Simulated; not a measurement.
# Tl3Ge2H: one candidate of a structure search, part 2 of 4

Aim: relax a trial structure of Tl3Ge2H and see where it ends.

DFT PBE, scalar-relativistic, plane waves, PAW.

## (3) Rough relaxation on the coarse mesh

input.yaml, as its differences from that of step 2:

```diff
@@ -25 +25,6 @@
   eigenvalues: true
+relax:
+  adjacent_minimum: "off"
+  f_tol: 0.04
+  max_steps: 70
+  cell: { stress_tol: 0.4 }
```

Launch:

```sh
$ dft run input.yaml --threads 1 --pin off --max-ram 2560MiB --backend cpu --events-out ev --progress --plain --runs-dir out
```

What it wrote:

```text
Warning: RAYON_NUM_THREADS=1 ignored (pool sized by the plan → 1); use --threads N
Engine: dft, aarch64-unknown-linux-gnu
Pseudopotentials: kind: paw
Pseudopotential: Tl, paw, valence charge 13, recommended cutoff 420 eV (normal), Tl.paw
Pseudopotential: Ge, paw, valence charge 14, recommended cutoff 420 eV (normal), Ge.paw
Pseudopotential: H, paw, valence charge 1, recommended cutoff 420 eV (normal), H.paw
Functional definition: PBE
  parameter kappa = 0.804
  parameter beta = 0.06672455060314922
  exchange = pbe_x(kappa = kappa, mu = beta*pi^2/3)
  correlation = pbe_c(beta = beta)
Crystal: 6 atoms, lattice volume = 146.877 Å³
Basis set: ecut = 420 eV, 2837 PW (Γ), exchange–correlation on 80×80×72 points (8 copies of the dense FFT grid, shifted against one another)
Bands: 41, of which v1, the nominal top of the filled ones, is band 34 counted from 1 (33 counted from 0)
Symmetry: 24 space group operations
Space group: P6/mmm (ITA 191), of the structure as read, at distance tolerance 5.3e-5 Å
k-points: 9 of 36
Non-local potential: Tl, projectors of the file, l = 0: 2, l = 1: 2, l = 2: 2, l = 3: 1
Non-local potential: Ge, projectors of the file, l = 0: 2, l = 1: 2, l = 2: 3, l = 3: 1
Non-local potential: H, projectors of the file, l = 0: 2, l = 1: 1
PAW form: soft (Blöchl's): semilocal exchange-correlation on the pseudo side does not see the compensation charge
PAW one-centre angular grid: Tl, 590 points (default); XC on 64 Gauss nodes
PAW one-centre angular grid: Ge, 590 points (default); XC on 64 Gauss nodes
PAW one-centre angular grid: H, 110 points (default); XC on 64 Gauss nodes
Initial density: superposition of atomic densities (neutral atoms: chi_scale 0, normalization atom), corrected by the library's trained network
Initial wavefunctions: pseudopotential atomic-orbital guess
Functional: x = pbe(κ = 0.804, μ = 0.2195149727645171), c = pbe(β = 0.06672455060314922)
SCF iter   1: F=—  HF=-42933.119196 eV  |F-HF|=—  |Δ(HF+E_count)|=         —  Δρ=2.69e-3  dr2=2.59e-2  ethr=1.77e-3  ⟨swp⟩=6.1  Hψ=1500  notcnv=0
preconditioner: auto → LDOS  [metal: Δε(μ)=0.068 eV  Ē_g=16.285 eV  σ=0.100 eV  W_gap=0.37  n_scr=26 (ndim 8)  ℏωp=25.3 eV  f_vac=0.040  D(μ)=5.64/eV (n_scr^D=46)  β→1.0]
SCF iter   2: F=—  HF=-42933.116246 eV  |F-HF|=—  |Δ(HF+E_count)|=   2.95e-3  Δρ=1.38e-3  dr2=5.33e-3  ethr=3.81e-5  ⟨swp⟩=2.9  Hψ=730  notcnv=0
SCF iter   3: F=—  HF=-42933.116472 eV  |F-HF|=—  |Δ(HF+E_count)|=   2.26e-4  Δρ=1.01e-3  dr2=2.17e-3  ethr=7.84e-6  ⟨swp⟩=2.0  Hψ=637  notcnv=0
SCF iter   4: F=—  HF=-42933.115613 eV  |F-HF|=—  |Δ(HF+E_count)|=   8.59e-4  Δρ=5.14e-4  dr2=8.00e-4  ethr=3.19e-6  ⟨swp⟩=2.0  Hψ=664  notcnv=0
SCF iter   5: F=—  HF=-42933.115518 eV  |F-HF|=—  |Δ(HF+E_count)|=   9.50e-5  Δρ=1.93e-4  dr2=1.11e-4  ethr=1.18e-6  ⟨swp⟩=1.9  Hψ=370  notcnv=0
SCF iter   6: F=—  HF=-42933.115506 eV  |F-HF|=—  |Δ(HF+E_count)|=   1.20e-5  Δρ=9.23e-5  dr2=2.09e-5  ethr=1.63e-7  ⟨swp⟩=2.7  Hψ=577  notcnv=0
SCF iter   7: F=—  HF=-42933.115516 eV  |F-HF|=—  |Δ(HF+E_count)|=   1.07e-5  Δρ=1.90e-5  dr2=7.37e-7  ethr=3.07e-8  ⟨swp⟩=2.0  Hψ=663  notcnv=0
SCF iter   8: F=-42933.115517 eV  HF=-42933.115517 eV  |F-HF|=7.63e-9  |Δ(HF+E_count)|=   9.68e-8  Δρ=3.59e-6  dr2=2.10e-8  ethr=1.47e-10  ⟨swp⟩=7.2  Hψ=1582  notcnv=0
SCF 1 converged in 8 iterations: F = -42933.115517 eV  dr2 = 2.10e-8
relax step   1: F+E_penalty+E_count = -42933.11551652 eV  Δ(F+E_penalty+E_count) = +0.000e0 eV  max|allowed force component| = 1.557e-16 eV/Å  Δτ_max = 0.0000 Å  P = +6.908 GPa  Ω = 146.877 Å³  (8 SCF iters, dr2 threshold 1.00e-7 eV, accepted)
Crystal: 6 atoms, lattice volume = 166.090 Å³
Basis set: ecut = 420 eV, 3239 PW (Γ), exchange–correlation on 80×80×72 points (8 copies of the dense FFT grid, shifted against one another)
Initial density: handed on by an earlier stage of this run
Initial wavefunctions: those handed on with the density
iter 1 solved again at ethr=1.02e-4 eV; its pass at ethr=3.10e-3 eV (dr2=6.91e-2 eV) is discarded
SCF iter   1: F=—  HF=-42933.609233 eV  |F-HF|=—  |Δ(HF+E_count)|=         —  Δρ=4.64e-3  dr2=7.27e-2  ethr=1.02e-4  ⟨swp⟩=1.0  Hψ=1737  notcnv=0
preconditioner: auto → LDOS  [metal: Δε(μ)=0.100 eV  Ē_g=11.240 eV  σ=0.100 eV  W_gap=0.48  n_scr=32 (ndim 8)  ℏωp=20.0 eV  f_vac=0.060  D(μ)=6.75/eV (n_scr^D=58)  β→1.0]
SCF iter   2: F=—  HF=-42933.600028 eV  |F-HF|=—  |Δ(HF+E_count)|=   9.21e-3  Δρ=2.42e-3  dr2=1.34e-2  ethr=1.02e-4  ⟨swp⟩=2.1  Hψ=599  notcnv=0
SCF iter   3: F=—  HF=-42933.600536 eV  |F-HF|=—  |Δ(HF+E_count)|=   5.08e-4  Δρ=1.75e-3  dr2=8.22e-3  ethr=1.97e-5  ⟨swp⟩=2.0  Hψ=666  notcnv=0
SCF iter   4: F=—  HF=-42933.598570 eV  |F-HF|=—  |Δ(HF+E_count)|=   1.97e-3  Δρ=6.92e-4  dr2=1.60e-3  ethr=1.21e-5  ⟨swp⟩=2.6  Hψ=670  notcnv=0
SCF iter   5: F=—  HF=-42933.598481 eV  |F-HF|=—  |Δ(HF+E_count)|=   8.84e-5  Δρ=3.78e-4  dr2=4.60e-4  ethr=2.35e-6  ⟨swp⟩=2.0  Hψ=483  notcnv=0
SCF iter   6: F=—  HF=-42933.598459 eV  |F-HF|=—  |Δ(HF+E_count)|=   2.26e-5  Δρ=1.39e-4  dr2=8.66e-5  ethr=6.77e-7  ⟨swp⟩=2.0  Hψ=605  notcnv=0
SCF iter   7: F=—  HF=-42933.598453 eV  |F-HF|=—  |Δ(HF+E_count)|=   5.75e-6  Δρ=2.95e-5  dr2=2.85e-6  ethr=1.27e-7  ⟨swp⟩=2.0  Hψ=424  notcnv=0
SCF iter   8: F=-42933.598453 eV  HF=-42933.598453 eV  |F-HF|=1.94e-8  |Δ(HF+E_count)|=   8.74e-8  Δρ=6.00e-6  dr2=6.67e-8  ethr=8.82e-10  ⟨swp⟩=5.4  Hψ=1490  notcnv=0
SCF 2 converged in 8 iterations: F = -42933.598453 eV  dr2 = 6.67e-8
relax step   2: F+E_penalty+E_count = -42933.59845309 eV  Δ(F+E_penalty+E_count) = -4.829e-1 eV  max|allowed force component| = 7.401e-17 eV/Å  Δτ_max = 0.0000 Å  P = +1.462 GPa  Ω = 166.090 Å³  energy of the carried Pulay correction = -5.427e-3 eV  (8 SCF iters, dr2 threshold 6.00e-7 eV, accepted)
Crystal: 6 atoms, lattice volume = 172.755 Å³
Basis set: ecut = 420 eV, 3413 PW (Γ), exchange–correlation on 80×80×72 points (8 copies of the dense FFT grid, shifted against one another)
iter 1 solved again at ethr=2.64e-5 eV; its pass at ethr=3.10e-3 eV (dr2=1.79e-2 eV) is discarded
SCF iter   1: F=—  HF=-42933.676655 eV  |F-HF|=—  |Δ(HF+E_count)|=         —  Δρ=1.93e-3  dr2=1.84e-2  ethr=2.64e-5  ⟨swp⟩=2.9  Hψ=1950  notcnv=0
preconditioner: auto → LDOS  [metal: Δε(μ)=0.004 eV  Ē_g=11.104 eV  σ=0.100 eV  W_gap=0.02  n_scr=32 (ndim 8)  ℏωp=19.6 eV  f_vac=0.067  D(μ)=5.32/eV (n_scr^D=44)  β→1.0]
SCF iter   2: F=—  HF=-42933.672202 eV  |F-HF|=—  |Δ(HF+E_count)|=   4.45e-3  Δρ=8.07e-4  dr2=1.26e-3  ethr=2.64e-5  ⟨swp⟩=2.0  Hψ=442  notcnv=0
SCF iter   3: F=—  HF=-42933.672430 eV  |F-HF|=—  |Δ(HF+E_count)|=   2.28e-4  Δρ=5.03e-4  dr2=7.16e-4  ethr=1.85e-6  ⟨swp⟩=2.0  Hψ=675  notcnv=0
SCF iter   4: F=—  HF=-42933.672255 eV  |F-HF|=—  |Δ(HF+E_count)|=   1.75e-4  Δρ=2.39e-4  dr2=1.52e-4  ethr=1.05e-6  ⟨swp⟩=2.0  Hψ=674  notcnv=0
SCF iter   5: F=—  HF=-42933.672268 eV  |F-HF|=—  |Δ(HF+E_count)|=   1.29e-5  Δρ=1.27e-4  dr2=5.79e-5  ethr=2.23e-7  ⟨swp⟩=2.0  Hψ=483  notcnv=0
SCF iter   6: F=—  HF=-42933.672264 eV  |F-HF|=—  |Δ(HF+E_count)|=   3.42e-6  Δρ=5.69e-5  dr2=1.17e-5  ethr=8.51e-8  ⟨swp⟩=2.4  Hψ=675  notcnv=0
SCF iter   7: F=-42933.672262 eV  HF=-42933.672262 eV  |F-HF|=1.86e-8  |Δ(HF+E_count)|=   2.10e-6  Δρ=1.18e-5  dr2=3.45e-7  ethr=8.82e-10  ⟨swp⟩=3.4  Hψ=1460  notcnv=0
SCF 3 converged in 7 iterations: F = -42933.672262 eV  dr2 = 3.45e-7
relax step   3: F+E_penalty+E_count = -42933.67226220 eV  Δ(F+E_penalty+E_count) = -7.381e-2 eV  max|allowed force component| = 7.401e-17 eV/Å  Δτ_max = 0.0000 Å  P = +0.262 GPa  Ω = 172.755 Å³  energy of the carried Pulay correction = -7.125e-3 eV  (7 SCF iters, dr2 threshold 6.00e-7 eV, accepted)
Crystal: 6 atoms, lattice volume = 181.162 Å³
Basis set: ecut = 420 eV, 3531 PW (Γ), exchange–correlation on 80×80×72 points (8 copies of the dense FFT grid, shifted against one another)
iter 1 solved again at ethr=9.24e-5 eV; its pass at ethr=3.10e-3 eV (dr2=6.28e-2 eV) is discarded
SCF iter   1: F=—  HF=-42933.712437 eV  |F-HF|=—  |Δ(HF+E_count)|=         —  Δρ=3.75e-3  dr2=6.35e-2  ethr=9.24e-5  ⟨swp⟩=2.0  Hψ=2103  notcnv=0
preconditioner: auto → LDOS  [insulator: Δε(μ)=0.103 eV  Ē_g=10.983 eV  σ=0.100 eV  W_gap=0.53  n_scr=44 (ndim 8)  ℏωp=19.1 eV  f_vac=0.080  D(μ)=6.48/eV (n_scr^D=44)  ε∞_Penn≈4.0  β→1.0]
SCF iter   2: F=—  HF=-42933.703001 eV  |F-HF|=—  |Δ(HF+E_count)|=   9.44e-3  Δρ=1.94e-3  dr2=1.74e-2  ethr=9.24e-5  ⟨swp⟩=1.9  Hψ=397  notcnv=0
SCF iter   3: F=—  HF=-42933.700966 eV  |F-HF|=—  |Δ(HF+E_count)|=   2.04e-3  Δρ=7.79e-4  dr2=1.49e-3  ethr=2.56e-5  ⟨swp⟩=2.3  Hψ=517  notcnv=0
SCF iter   4: F=—  HF=-42933.700770 eV  |F-HF|=—  |Δ(HF+E_count)|=   1.96e-4  Δρ=3.69e-4  dr2=3.40e-4  ethr=2.19e-6  ⟨swp⟩=2.0  Hψ=653  notcnv=0
SCF iter   5: F=—  HF=-42933.700582 eV  |F-HF|=—  |Δ(HF+E_count)|=   1.88e-4  Δρ=1.14e-4  dr2=4.64e-5  ethr=4.99e-7  ⟨swp⟩=2.0  Hψ=675  notcnv=0
SCF iter   6: F=—  HF=-42933.700587 eV  |F-HF|=—  |Δ(HF+E_count)|=   5.10e-6  Δρ=5.85e-5  dr2=1.35e-5  ethr=6.83e-8  ⟨swp⟩=2.1  Hψ=673  notcnv=0
SCF iter   7: F=—  HF=-42933.700586 eV  |F-HF|=—  |Δ(HF+E_count)|=   1.53e-6  Δρ=1.85e-5  dr2=1.15e-6  ethr=1.99e-8  ⟨swp⟩=2.8  Hψ=684  notcnv=0
SCF iter   8: F=-42933.700586 eV  HF=-42933.700586 eV  |F-HF|=4.66e-9  |Δ(HF+E_count)|=   1.59e-7  Δρ=3.26e-6  dr2=2.46e-8  ethr=8.82e-10  ⟨swp⟩=5.1  Hψ=1435  notcnv=0
SCF 4 converged in 8 iterations: F = -42933.700586 eV  dr2 = 2.46e-8
relax step   4: F+E_penalty+E_count = -42933.70058579 eV  Δ(F+E_penalty+E_count) = -2.832e-2 eV  max|allowed force component| = 1.002e-16 eV/Å  Δτ_max = 0.0000 Å  P = -0.761 GPa  Ω = 181.162 Å³  energy of the carried Pulay correction = -9.098e-3 eV  (8 SCF iters, dr2 threshold 6.00e-7 eV, accepted)
Crystal: 6 atoms, lattice volume = 178.588 Å³
Basis set: ecut = 420 eV, 3483 PW (Γ), exchange–correlation on 80×80×72 points (8 copies of the dense FFT grid, shifted against one another)
iter 1 solved again at ethr=2.38e-7 eV; its pass at ethr=3.10e-3 eV (dr2=1.62e-4 eV) is discarded
SCF iter   1: F=—  HF=-42933.709946 eV  |F-HF|=—  |Δ(HF+E_count)|=         —  Δρ=2.86e-4  dr2=1.57e-4  ethr=2.38e-7  ⟨swp⟩=2.8  Hψ=1958  notcnv=0
preconditioner: auto → LDOS  [metal: Δε(μ)=0.069 eV  Ē_g=11.055 eV  σ=0.100 eV  W_gap=0.37  n_scr=44 (ndim 8)  ℏωp=19.3 eV  f_vac=0.075  D(μ)=6.96/eV (n_scr^D=58)  β→1.0]
SCF iter   2: F=—  HF=-42933.709867 eV  |F-HF|=—  |Δ(HF+E_count)|=   7.86e-5  Δρ=1.24e-4  dr2=2.59e-5  ethr=2.31e-7  ⟨swp⟩=2.0  Hψ=588  notcnv=0
SCF iter   3: F=—  HF=-42933.709869 eV  |F-HF|=—  |Δ(HF+E_count)|=   1.68e-6  Δρ=6.64e-5  dr2=9.09e-6  ethr=3.81e-8  ⟨swp⟩=2.0  Hψ=583  notcnv=0
SCF iter   4: F=—  HF=-42933.709867 eV  |F-HF|=—  |Δ(HF+E_count)|=   1.82e-6  Δρ=2.91e-5  dr2=2.40e-6  ethr=1.34e-8  ⟨swp⟩=2.0  Hψ=590  notcnv=0
SCF iter   5: F=—  HF=-42933.709867 eV  |F-HF|=—  |Δ(HF+E_count)|=   1.29e-8  Δρ=1.80e-5  dr2=9.19e-7  ethr=3.53e-9  ⟨swp⟩=2.4  Hψ=677  notcnv=0
SCF iter   6: F=-42933.709867 eV  HF=-42933.709867 eV  |F-HF|=1.79e-7  |Δ(HF+E_count)|=   2.39e-7  Δρ=7.99e-6  dr2=2.54e-7  ethr=8.82e-10  ⟨swp⟩=4.0  Hψ=1231  notcnv=0
SCF 5 converged in 6 iterations: F = -42933.709867 eV  dr2 = 2.54e-7
relax step   5: F+E_penalty+E_count = -42933.70986650 eV  Δ(F+E_penalty+E_count) = -9.281e-3 eV  max|allowed force component| = 1.480e-16 eV/Å  Δτ_max = 0.0000 Å  P = -0.376 GPa  Ω = 178.588 Å³  energy of the carried Pulay correction = -8.473e-3 eV  (6 SCF iters, dr2 threshold 6.00e-7 eV, accepted)
Crystal: 6 atoms, lattice volume = 176.511 Å³
Basis set: ecut = 420 eV, 3459 PW (Γ), exchange–correlation on 80×80×72 points (8 copies of the dense FFT grid, shifted against one another)
iter 1 solved again at ethr=2.85e-7 eV; its pass at ethr=3.10e-3 eV (dr2=1.94e-4 eV) is discarded
SCF iter   1: F=—  HF=-42933.713424 eV  |F-HF|=—  |Δ(HF+E_count)|=         —  Δρ=2.81e-4  dr2=2.14e-4  ethr=2.85e-7  ⟨swp⟩=3.0  Hψ=1896  notcnv=0
preconditioner: auto → LDOS  [metal: Δε(μ)=0.089 eV  Ē_g=11.092 eV  σ=0.100 eV  W_gap=0.47  n_scr=32 (ndim 8)  ℏωp=19.4 eV  f_vac=0.073  D(μ)=6.75/eV (n_scr^D=56)  β→1.0]
SCF iter   2: F=—  HF=-42933.713346 eV  |F-HF|=—  |Δ(HF+E_count)|=   7.80e-5  Δρ=1.55e-4  dr2=7.36e-5  ethr=2.85e-7  ⟨swp⟩=2.0  Hψ=587  notcnv=0
SCF iter   3: F=—  HF=-42933.713339 eV  |F-HF|=—  |Δ(HF+E_count)|=   6.53e-6  Δρ=8.09e-5  dr2=2.01e-5  ethr=1.08e-7  ⟨swp⟩=2.0  Hψ=636  notcnv=0
SCF iter   4: F=—  HF=-42933.713335 eV  |F-HF|=—  |Δ(HF+E_count)|=   3.90e-6  Δρ=3.26e-5  dr2=4.23e-6  ethr=2.95e-8  ⟨swp⟩=2.0  Hψ=599  notcnv=0
SCF iter   5: F=-42933.713334 eV  HF=-42933.713334 eV  |F-HF|=2.92e-7  |Δ(HF+E_count)|=   7.25e-7  Δρ=1.23e-5  dr2=2.53e-7  ethr=8.82e-10  ⟨swp⟩=3.0  Hψ=1465  notcnv=0
SCF 6 converged in 5 iterations: F = -42933.713334 eV  dr2 = 2.53e-7
relax step   6: F+E_penalty+E_count = -42933.71333418 eV  Δ(F+E_penalty+E_count) = -3.468e-3 eV  max|allowed force component| = 5.397e-17 eV/Å  Δτ_max = 0.0000 Å  P = -0.035 GPa  Ω = 176.511 Å³  energy of the carried Pulay correction = -7.957e-3 eV  (5 SCF iters, dr2 threshold 6.00e-7 eV, accepted)
Basis set: ecut = 420 eV, 3459 PW (Γ), exchange–correlation on 90×90×64 points (8 copies of the dense FFT grid, shifted against one another)
Initial wavefunctions: pseudopotential atomic-orbital guess (no wavefunctions were taken with the density)
iter 1 solved again at ethr=1.08e-6 eV; its pass at ethr=3.10e-3 eV (dr2=7.34e-4 eV) is discarded
SCF iter   1: F=—  HF=-42933.583209 eV  |F-HF|=—  |Δ(HF+E_count)|=         —  Δρ=2.43e-3  dr2=7.31e-4  ethr=1.08e-6  ⟨swp⟩=2.7  Hψ=2281  notcnv=0
preconditioner: auto → LDOS  [metal: Δε(μ)=0.080 eV  Ē_g=11.105 eV  σ=0.100 eV  W_gap=0.43  n_scr=32 (ndim 8)  ℏωp=19.4 eV  f_vac=0.074  D(μ)=6.90/eV (n_scr^D=58)  β→1.0]
SCF iter   2: F=—  HF=-42933.732399 eV  |F-HF|=—  |Δ(HF+E_count)|=   1.49e-1  Δρ=2.86e-4  dr2=3.39e-4  ethr=1.08e-6  ⟨swp⟩=2.8  Hψ=715  notcnv=0
SCF iter   3: F=—  HF=-42933.731845 eV  |F-HF|=—  |Δ(HF+E_count)|=   5.54e-4  Δρ=1.70e-4  dr2=6.38e-5  ethr=4.98e-7  ⟨swp⟩=2.0  Hψ=675  notcnv=0
SCF iter   4: F=—  HF=-42933.732178 eV  |F-HF|=—  |Δ(HF+E_count)|=   3.33e-4  Δρ=9.27e-5  dr2=2.64e-5  ethr=9.38e-8  ⟨swp⟩=2.1  Hψ=625  notcnv=0
SCF iter   5: F=—  HF=-42933.732266 eV  |F-HF|=—  |Δ(HF+E_count)|=   8.84e-5  Δρ=3.18e-5  dr2=2.22e-6  ethr=3.89e-8  ⟨swp⟩=2.0  Hψ=679  notcnv=0
SCF iter   6: F=—  HF=-42933.732285 eV  |F-HF|=—  |Δ(HF+E_count)|=   1.85e-5  Δρ=2.10e-5  dr2=1.03e-6  ethr=3.26e-9  ⟨swp⟩=2.0  Hψ=585  notcnv=0
SCF iter   7: F=—  HF=-42933.732285 eV  |F-HF|=—  |Δ(HF+E_count)|=   4.51e-8  Δρ=1.20e-5  dr2=3.50e-7  ethr=1.51e-9  ⟨swp⟩=2.2  Hψ=587  notcnv=0
SCF iter   8: F=—  HF=-42933.732285 eV  |F-HF|=—  |Δ(HF+E_count)|=   2.20e-7  Δρ=1.05e-6  dr2=6.57e-9  ethr=5.14e-10  ⟨swp⟩=2.3  Hψ=493  notcnv=0
SCF iter   9: F=-42933.732285 eV  HF=-42933.732285 eV  |F-HF|=2.18e-11  |Δ(HF+E_count)|=  9.82e-10  Δρ=1.35e-7  dr2=3.53e-11  ethr=5.65e-12  ⟨swp⟩=4.0  Hψ=1133  notcnv=0
SCF 7 converged in 9 iterations: F = -42933.732285 eV  dr2 = 3.53e-11
relax step   7: F+E_penalty+E_count = -42933.73228487 eV  Δ(F+E_penalty+E_count) = -1.895e-2 eV  max|allowed force component| = 7.401e-17 eV/Å  Δτ_max = 0.0000 Å  P = +0.134 GPa  Ω = 176.511 Å³  stress off target by 2.72e-1 GPa  SCF on the basis re-selected at this cell (its energy is not comparable with the rows above)  (9 SCF iters)
basis re-selected at this cell: Δ(F+E_penalty+E_count) = -1.895e-2 eV, ΔP = +0.169 GPa vs the last step (what re-selecting the basis moved, of the pressure what is left beyond the Pulay correction that the steps carried, after the strain that the cell walked since its last selection, with what the two solves' SCF thresholds leave and, on support functions, any second-order correction that the steps lacked; it is no measure of the basis error at this ecutwfc). The dense FFT grid was sized anew with the basis: this SCF ran on 45×45×32 points, the steps before it on 40×40×36, so part of this shift can come from that change (see relax.cell in the input reference). This SCF's stress stands 2.72e-1 GPa from its target on what of the cell is left free (relax.cell.stress_tol is 4.00e-1 GPa) and its largest allowed force component is 7.40e-17 eV/Å (relax.f_tol is 4.00e-2 eV/Å): within both
SCF converged after 9 iterations
Free energy (F): -42933.732285 eV
Harris-Foulkes:  -42933.732285 eV  (|F-HF|=2.18e-11)
Internal energy: -42933.698247 eV  (E = F + TS)
E sigma→0 (E₀):  -42933.715266 eV
Entropy (-TS):   -0.034038 eV (-5.673 meV/atom)
Fermi energy:    6.015662 eV
--- Per-component energies (eV) ---
  E_band       = -505.157617
  E_kinetic    = 1229.881670
  E_local      = -9519.928081  (includes V_loc(G=0)·N_el)
  E_nonlocal   = 1781.277688
  E_hartree    = 3997.502212
  E_xc         = -847.305013
  E_vxc        = -560.296523  (∫ρ·V_xc dr)
  E_paw        = -34525.477804  (= ΣΔE_a)
  E_vpaw       = -1431.096600  (= ΣTr[D̂ρ^β])
  E_aug_tail   = -0.000096  (compensation charges beyond the density's cutoff)
  E_ewald      = -5049.648824
  E_smearing   = -0.034038  (= −TS)
  E_closure    = -0.000000  (closes the sum)
  Σ components = -42933.732285   (vs F -42933.732285, Δ=0.00e0)
--- Forces (eV/Å), atoms counted from 1 ---
  atom   1  Tl     0.00000000     0.00000000     0.00000000
  atom   2  Tl    -0.00000000     0.00000000     0.00000000
  atom   3  Tl     0.00000000     0.00000000     0.00000000
  atom   4  Ge     0.00000000     0.00000000     0.00000000
  atom   5  Ge     0.00000000    -0.00000000     0.00000000
  atom   6  H      0.00000000    -0.00000000     0.00000000
  max |Σ_I F_I| component: 1.66e-29 eV/Å
--- Stress (GPa, compression-positive) ---
        0.271902       0.000000       0.000000
        0.000000       0.271902       0.000000
        0.000000       0.000000      -0.140469
  P = ⅓ Tr σ = 0.1344 GPa (1.344 kbar)
--- Band table (eV; the first three rows and the last of 9) ---
  k-point 0: bands = ["-18.6299", "-18.6299", "-18.6288", "-18.6288", "-18.6288", "-18.6249", "-18.6249", "-18.6249", "-18.6212", "-18.6212", "-6.1262", "-5.8730", "-5.8730", "-5.8211", "-5.6856", "-5.4985", "-5.4985", "-5.3998", "-5.3998", "-5.2839", "-5.2787", "-5.2787", "-5.1989", "-5.1989", "-5.0333", "-4.0494", "-1.8073", "0.8744", "0.8744", "2.0612", "3.5970", "4.8209", "4.8209", "5.3499", "6.1820", "7.2060", "8.0802", "8.0802", "9.2576", "9.2576", "9.4800"]
  k-point 1: bands = ["-18.6306", "-18.6306", "-18.6285", "-18.6285", "-18.6280", "-18.6247", "-18.6247", "-18.6247", "-18.6213", "-18.6213", "-6.0984", "-5.9255", "-5.8715", "-5.8715", "-5.6139", "-5.5151", "-5.5151", "-5.3825", "-5.3825", "-5.2870", "-5.2851", "-5.2851", "-5.1786", "-5.1786", "-5.0332", "-3.7032", "-1.2564", "-0.3073", "1.2001", "1.2001", "3.7306", "5.2923", "5.2923", "5.3337", "5.5091", "5.5091", "6.7298", "8.6088", "8.6088", "10.1245", "11.3379"]
  k-point 2: bands = ["-18.6312", "-18.6312", "-18.6281", "-18.6281", "-18.6271", "-18.6246", "-18.6246", "-18.6245", "-18.6213", "-18.6213", "-6.0782", "-6.0191", "-5.8701", "-5.8701", "-5.5436", "-5.5317", "-5.5317", "-5.3682", "-5.3682", "-5.2912", "-5.2912", "-5.2901", "-5.1549", "-5.1549", "-5.0331", "-2.6577", "-2.2967", "-0.4441", "1.7436", "1.7436", "2.1862", "4.0045", "4.0045", "5.4766", "6.2270", "6.2270", "7.2506", "7.2506", "9.5113", "11.0108", "11.8142"]
  k-point 8: bands = ["-18.6313", "-18.6296", "-18.6296", "-18.6280", "-18.6269", "-18.6269", "-18.6264", "-18.6219", "-18.6219", "-18.6196", "-5.7670", "-5.7486", "-5.7486", "-5.6963", "-5.6963", "-5.5073", "-5.5073", "-5.4562", "-5.3767", "-5.3733", "-5.3652", "-5.3652", "-5.3295", "-5.3295", "-5.2285", "-1.6757", "-1.6757", "-1.2805", "-1.2805", "1.1795", "3.5319", "5.7457", "5.7457", "5.8709", "6.1414", "6.1414", "7.4472", "8.2757", "10.0730", "10.0730", "11.4060"]
--- Relaxed structure (6 steps of the walk, 6 accepted, 1 SCFs on fresh bases) ---
  F+E_penalty+E_count = -42933.73228487 eV   max|allowed force component| = 7.401e-17 eV/Å   (the final SCF, on the basis selected at the relaxed cell)
  cell:  # Å, volume = 176.5112 Å³
    - [6.553430552432287, -3.5528705279887666e-33, 0.0]
    - [-3.2767152762161436, 5.675437340343447, 0.0]
    - [0.0, 0.0, 4.74574234293288]
  atoms:
    - { symbol: Tl, position: [0.5, 0.5, 0.5] }
    - { symbol: Tl, position: [0.5, 1.477878528676757e-34, 0.5] }
    - { symbol: Tl, position: [0.0, 0.5, 0.5] }
    - { symbol: Ge, position: [0.6666666666666665, 0.33333333333333337, 0.0] }
    - { symbol: Ge, position: [0.33333333333333337, 0.6666666666666667, 0.0] }
    - { symbol: H, position: [8.623552141908461e-35, -4.6208248062258276e-35, 0.0] }
```

It took 30 s on 1 thread of Arm Neoverse V1, shared host; peak memory 0.43 GiB.

Step by step:

| step | energy from step 1 (eV/cell) | largest force component (eV/Å) | pressure (GPa) | volume (Å³) |
| --- | --- | --- | --- | --- |
| 1 | 0.0000 | 0.0000 | 6.91 | 146.88 |
| 2 | -0.4829 | 0.0000 | 1.46 | 166.09 |
| 3 | -0.5567 | 0.0000 | 0.26 | 172.76 |
| 4 | -0.5851 | 0.0000 | -0.76 | 181.16 |
| 5 | -0.5943 | 0.0000 | -0.38 | 178.59 |
| 6 | -0.5978 | 0.0000 | -0.03 | 176.51 |
| 7 | -0.6168 | 0.0000 | 0.13 | 176.51 |

Step 1 is the start. Step 7 repeats the geometry before it on a plane-wave basis chosen anew for that cell, so its energy need not be comparable with the rows above.

|  | before | after | change |
| --- | --- | --- | --- |
| a (Å) | 5.899 | 6.553 | +11.1 % |
| b (Å) | 5.899 | 6.553 | +11.1 % |
| c (Å) | 4.874 | 4.746 | -2.6 % |
| volume (Å³/atom) | 24.48 | 29.42 | +20.2 % |
| shortest distance (Å) | 2.949 | 3.035 | +2.9 % |
| space group (0.01 Å) | P6/mmm | P6/mmm | same |

The run keeps the 24 symmetry operations of the start, so it could not have lowered the symmetry.

[end of part 2 of 4]
